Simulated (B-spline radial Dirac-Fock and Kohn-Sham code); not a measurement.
# Inner shells of Pu⁵⁵⁺

Wanted for plutonium as Pu⁵⁵⁺: its X-ray form factor and Compton profile and the binding energy of each subshell.

The numbers are computed with B-spline radial Dirac-Fock and Kohn-Sham code (version 2): a free atom or ion on a radial basis; each step names its model.

### Step 1. What is computed

Plutonium as Pu⁵⁵⁺, configuration [Kr] 4d3.

```
nuclear charge     : 94
electrons          : 39
mass number        : 244
nuclear rms radius : 5.8948 fm
```

### Step 2. Scattering by the electron cloud

Model: Dirac-Fock average of configuration, finite nucleus; form factor of the spherical density, Waller-Hartree incoherent function, impulse-approximation Compton profiles.

Recorded inputs:

```ini
task = scatter
Z = 94
charge = 55
configuration = 1s2 2s2 2p6 3s2 3p6 3d10 4s2 4p6 4d3
mass_number = 244
rms_radius = 5.8948  # fm
s = [0.0, 0.03, 0.04, 0.05, 0.06, 0.07, 0.09, 0.11, 0.14, 0.18, 0.22, 0.27, 0.33, 0.41, 0.51, 0.64, 0.79, 0.98, 1.22, 1.51, 1.87, 2.32, 2.88]  # 1/A
pz = [0, 0.1, 0.14, 0.19, 0.25, 0.35, 0.47, 0.65, 0.88, 1.2, 1.6, 2.2, 3.1, 4.2, 5.7, 7.8, 11.0, 14.0, 20.0, 27.0, 37.0]  # a.u.
photon_energy = [1000, 8047.8, 10000, 17479.3, 100000, 200000, 500000, 1000000]  # eV
```

Main fields of the result record, rounded:

```text
{
  "status": "converged",
  "form_factor [e]": [39.0, 38.99, 38.982, 38.972, 38.96, 38.946, 38.91, 38.866, 38.783, 38.642, 38.468, 38.203, 37.82, 37.205, 36.284, 34.871, 33.014, 30.458, 27.171, 23.491, 19.735, 16.324, 13.355],
  "incoherent": [7.3863e-11, 0.0091762, 0.016308, 0.025472, 0.036664, 0.049877, 0.08234, 0.1228, 0.1983, 0.32609, 0.48396, 0.72175, 1.0627, 1.6026, 2.3938, 3.5681, 5.049, 6.9922, 9.3897, 12.066, 15.003, 18.071, 21.06],
  "compton_total [1/a.u.]": [1.4263, 1.4262, 1.4261, 1.4258, 1.4255, 1.4248, 1.4236, 1.4211, 1.4168, 1.4086, 1.3947, 1.3662, 1.3065, 1.209, 1.0499, 0.83262, 0.60371, 0.46827, 0.27669, 0.15257, 0.07401],
  "shells": ["1s1/2", "2s1/2", "2p1/2", "2p3/2", "3s1/2", "3p1/2", "3p3/2", "3d3/2", "3d5/2", "4s1/2", "4p1/2", "4p3/2", "4d3/2", "4d5/2"],
  "occupation": [2.0, 2.0, 2.0, 4.0, 2.0, 2.0, 4.0, 4.0, 6.0, 2.0, 2.0, 4.0, 1.2, 1.8],
  "mean_momentum [a.u.]": [116.08, 41.263, 53.416, 42.436, 20.755, 24.612, 21.423, 25.569, 24.612, 12.542, 14.059, 12.88, 14.602, 14.249],
  "r2 [bohr^2]": 1.5093,
  "r_inverse [1/bohr]": 707.55,
  "r1 [bohr]": 6.1513,
  "coherent [b]": [1010.0, 902.93, 852.91, 647.38, 79.104, 25.069, 4.851, 1.302],
  "incoherent_cross_section [b]": [0.021908, 1.2219, 1.7661, 3.9991, 12.853, 13.103, 10.563, 8.0139],
  "radial_jk": {
    "4d": {"j0": [1.0, 0.99933, 0.99881, 0.99814, 0.99732, 0.99635, 0.99398, 0.99102, 0.98549, 0.97611, 0.9645, 0.94695, 0.92167, 0.88138, 0.82178, 0.73232, 0.61856, 0.47025, 0.29706, 0.13528, 0.023543, -0.0047139, 0.032802], "j2": [0.0, 0.00026812, 0.00047649, 0.00074421, 0.0010711, 0.001457, 0.002405, 0.0035859, 0.0057884, 0.0095119, 0.014104, 0.021003, 0.030854, 0.046335, 0.068697, 0.10093, 0.13923, 0.18333, 0.22242, 0.23573, 0.20372, 0.12403, 0.035891], "j4": [0.0, 2.4927e-08, 7.876e-08, 1.9222e-07, 3.9841e-07, 7.3774e-07, 2.0135e-06, 4.4862e-06, 1.1737e-05, 3.1915e-05, 7.0782e-05, 0.00015907, 0.00035009, 0.00081544, 0.0018847, 0.0044146, 0.0094474, 0.01971, 0.038894, 0.068321, 0.10403, 0.12821, 0.11461], "r2": 0.1011, "r4": 0.014877, "r6": 0.0028538}
  }
}
```

The scattering functions against s = sin θ / λ:

| s (1/Å) | f (e) | f / N | S(s) |
| --- | --- | --- | --- |
| 0 | 39.00 | 1.000 | 0 |
| 0.0400 | 38.98 | 1.000 | 0.01631 |
| 0.0600 | 38.96 | 0.999 | 0.03666 |
| 0.0900 | 38.91 | 0.998 | 0.08234 |
| 0.140 | 38.78 | 0.994 | 0.1983 |
| 0.220 | 38.47 | 0.986 | 0.4840 |
| 0.330 | 37.82 | 0.970 | 1.063 |
| 0.510 | 36.28 | 0.930 | 2.394 |
| 0.790 | 33.01 | 0.847 | 5.049 |
| 1.22 | 27.17 | 0.697 | 9.390 |
| 1.87 | 19.74 | 0.506 | 15.00 |
| 2.88 | 13.36 | 0.342 | 21.06 |

### Step 3. Hole states by ΔSCF

Model: Dirac-Fock average of configuration, Delta-SCF, finite nucleus, first-order Breit with its frequency dependence, self-energy and vacuum polarisation.

The run's settings:

```ini
task = binding
```

Main fields of the result record, rounded:

```text
{
  "status": "converged",
  "shells": ["K", "L1", "L2", "L3", "M1", "M2", "M3", "M4", "M5", "N1", "N2", "N3", "N4,5"],
  "total_energy_parts [Ha]": [-27346.5374, 43.9202633, -4.52407448, -1.12304906, 37.2316103, -9.0656896],
  "koopmans [eV]": [125697.0, 26292.3, 25455.7, 21184.9, 8898.82, 8526.96, 7497.65, 6926.05, 6719.94, 4130.78, 3954.39, 3617.17, 3331.81],
  "dirac_coulomb [eV]": [125628.0, 26264.4, 25422.2, 21157.4, 8891.69, 8518.76, 7491.19, 6917.41, 6711.99, 4129.71, 3953.17, 3616.22, 3330.76],
  "gaunt [eV]": [-576.952, -72.6202, -119.939, -75.7996, -16.0278, -25.6831, -16.1411, -11.7982, -8.55792, -5.31129, -8.20576, -5.20465, -2.99657],
  "retardation [eV]": [42.7023, 6.93153, 11.6902, 11.856, 1.70313, 2.58704, 2.59943, 1.25918, 1.22398, 0.665534, 0.93756, 0.954287, 0.542531],
  "breit_frequency [eV]": [13.7944, -1.08294, -0.517739, 6.15039, -0.299776, -0.515733, 1.37496, -0.107749, 0.0406438, -0.101953, -0.192994, 0.4559, -0.0131882],
  "self_energy [eV]": [-372.713, -61.9268, -6.09834, -5.75108, -14.9504, -1.8854, -1.62702, 0.897172, 0.379643, -4.85105, -0.599136, -0.536981, 0.171821],
  "vacuum_polarisation [eV]": [95.9771, 15.417, 1.95368, -0.451403, 3.71595, 0.524567, -0.141291, -0.161339, -0.149808, 1.20975, 0.176121, -0.0479906, -0.0505635],
  "binding [eV]": [124831.0, 26151.1, 25309.3, 21093.4, 8865.83, 8493.79, 7477.26, 6907.5, 6704.92, 4121.32, 3945.29, 3611.84, 3328.42],
  "mean_radius [bohr]": [0.0132268, 0.054633, 0.044158, 0.0545907, 0.14064, 0.131911, 0.149517, 0.128889, 0.134075, 0.284818, 0.280107, 0.306084, 0.300027]
}
```

total_energy_parts: Dirac-Coulomb, Gaunt, retardation, frequency dependence, self-energy, vacuum polarisation. 

The binding energies by parts, in eV; the parts add up.

| level | -ε | relaxation | Breit | QED | binding |
| --- | --- | --- | --- | --- | --- |
| K (1s) | 125696.8 | -69.06 | -520.46 | -276.74 | 124830.6 |
| L1 (2s) | 26292.3 | -27.93 | -66.77 | -46.51 | 26151.1 |
| L2 (2p1/2) | 25455.7 | -33.51 | -108.77 | -4.14 | 25309.3 |
| L3 (2p3/2) | 21184.9 | -27.48 | -57.79 | -6.20 | 21093.4 |
| M1 (3s) | 8898.8 | -7.14 | -14.62 | -11.23 | 8865.8 |
| M2 (3p1/2) | 8527.0 | -8.20 | -23.61 | -1.36 | 8493.8 |
| M3 (3p3/2) | 7497.7 | -6.46 | -12.17 | -1.77 | 7477.3 |
| M4 (3d3/2) | 6926.1 | -8.64 | -10.65 | 0.74 | 6907.5 |
| M5 (3d5/2) | 6719.9 | -7.95 | -7.29 | 0.23 | 6704.9 |
| N1 (4s) | 4130.8 | -1.07 | -4.75 | -3.64 | 4121.3 |
| N2 (4p1/2) | 3954.4 | -1.22 | -7.46 | -0.42 | 3945.3 |
| N3 (4p3/2) | 3617.2 | -0.96 | -3.79 | -0.58 | 3611.8 |
| N4,5 (4d) | 3331.8 | -1.05 | -2.47 | 0.12 | 3328.4 |

### Step 4. Results

```
                             quantity         value
     rms radius of the electron cloud    0.197 bohr
                form factor halves at       1.9 1/Å
              Compton profile at zero  1.426 1/a.u.
         deepest level listed, K (1s)   124830.6 eV
               least bound, N4,5 (4d)     3328.4 eV
ionisation energy, NIST (theoretical)    3366.00 eV
```

What this shows: The form factor starts at the 39 electrons and halves by s = 1.9 1/Å. Incoherent scattering outweighs coherent from 500 keV on, among the energies asked. For K (1s), relaxation takes off 69.1 eV, Breit terms shift it by -520.46 and QED by -276.74 eV. NIST's ionisation energy differs by +37.58 eV from the least binding energy; the calculation averages open shells over their j components and terms. The Hartree-Fock and Dirac-Fock values hold no electron correlation.
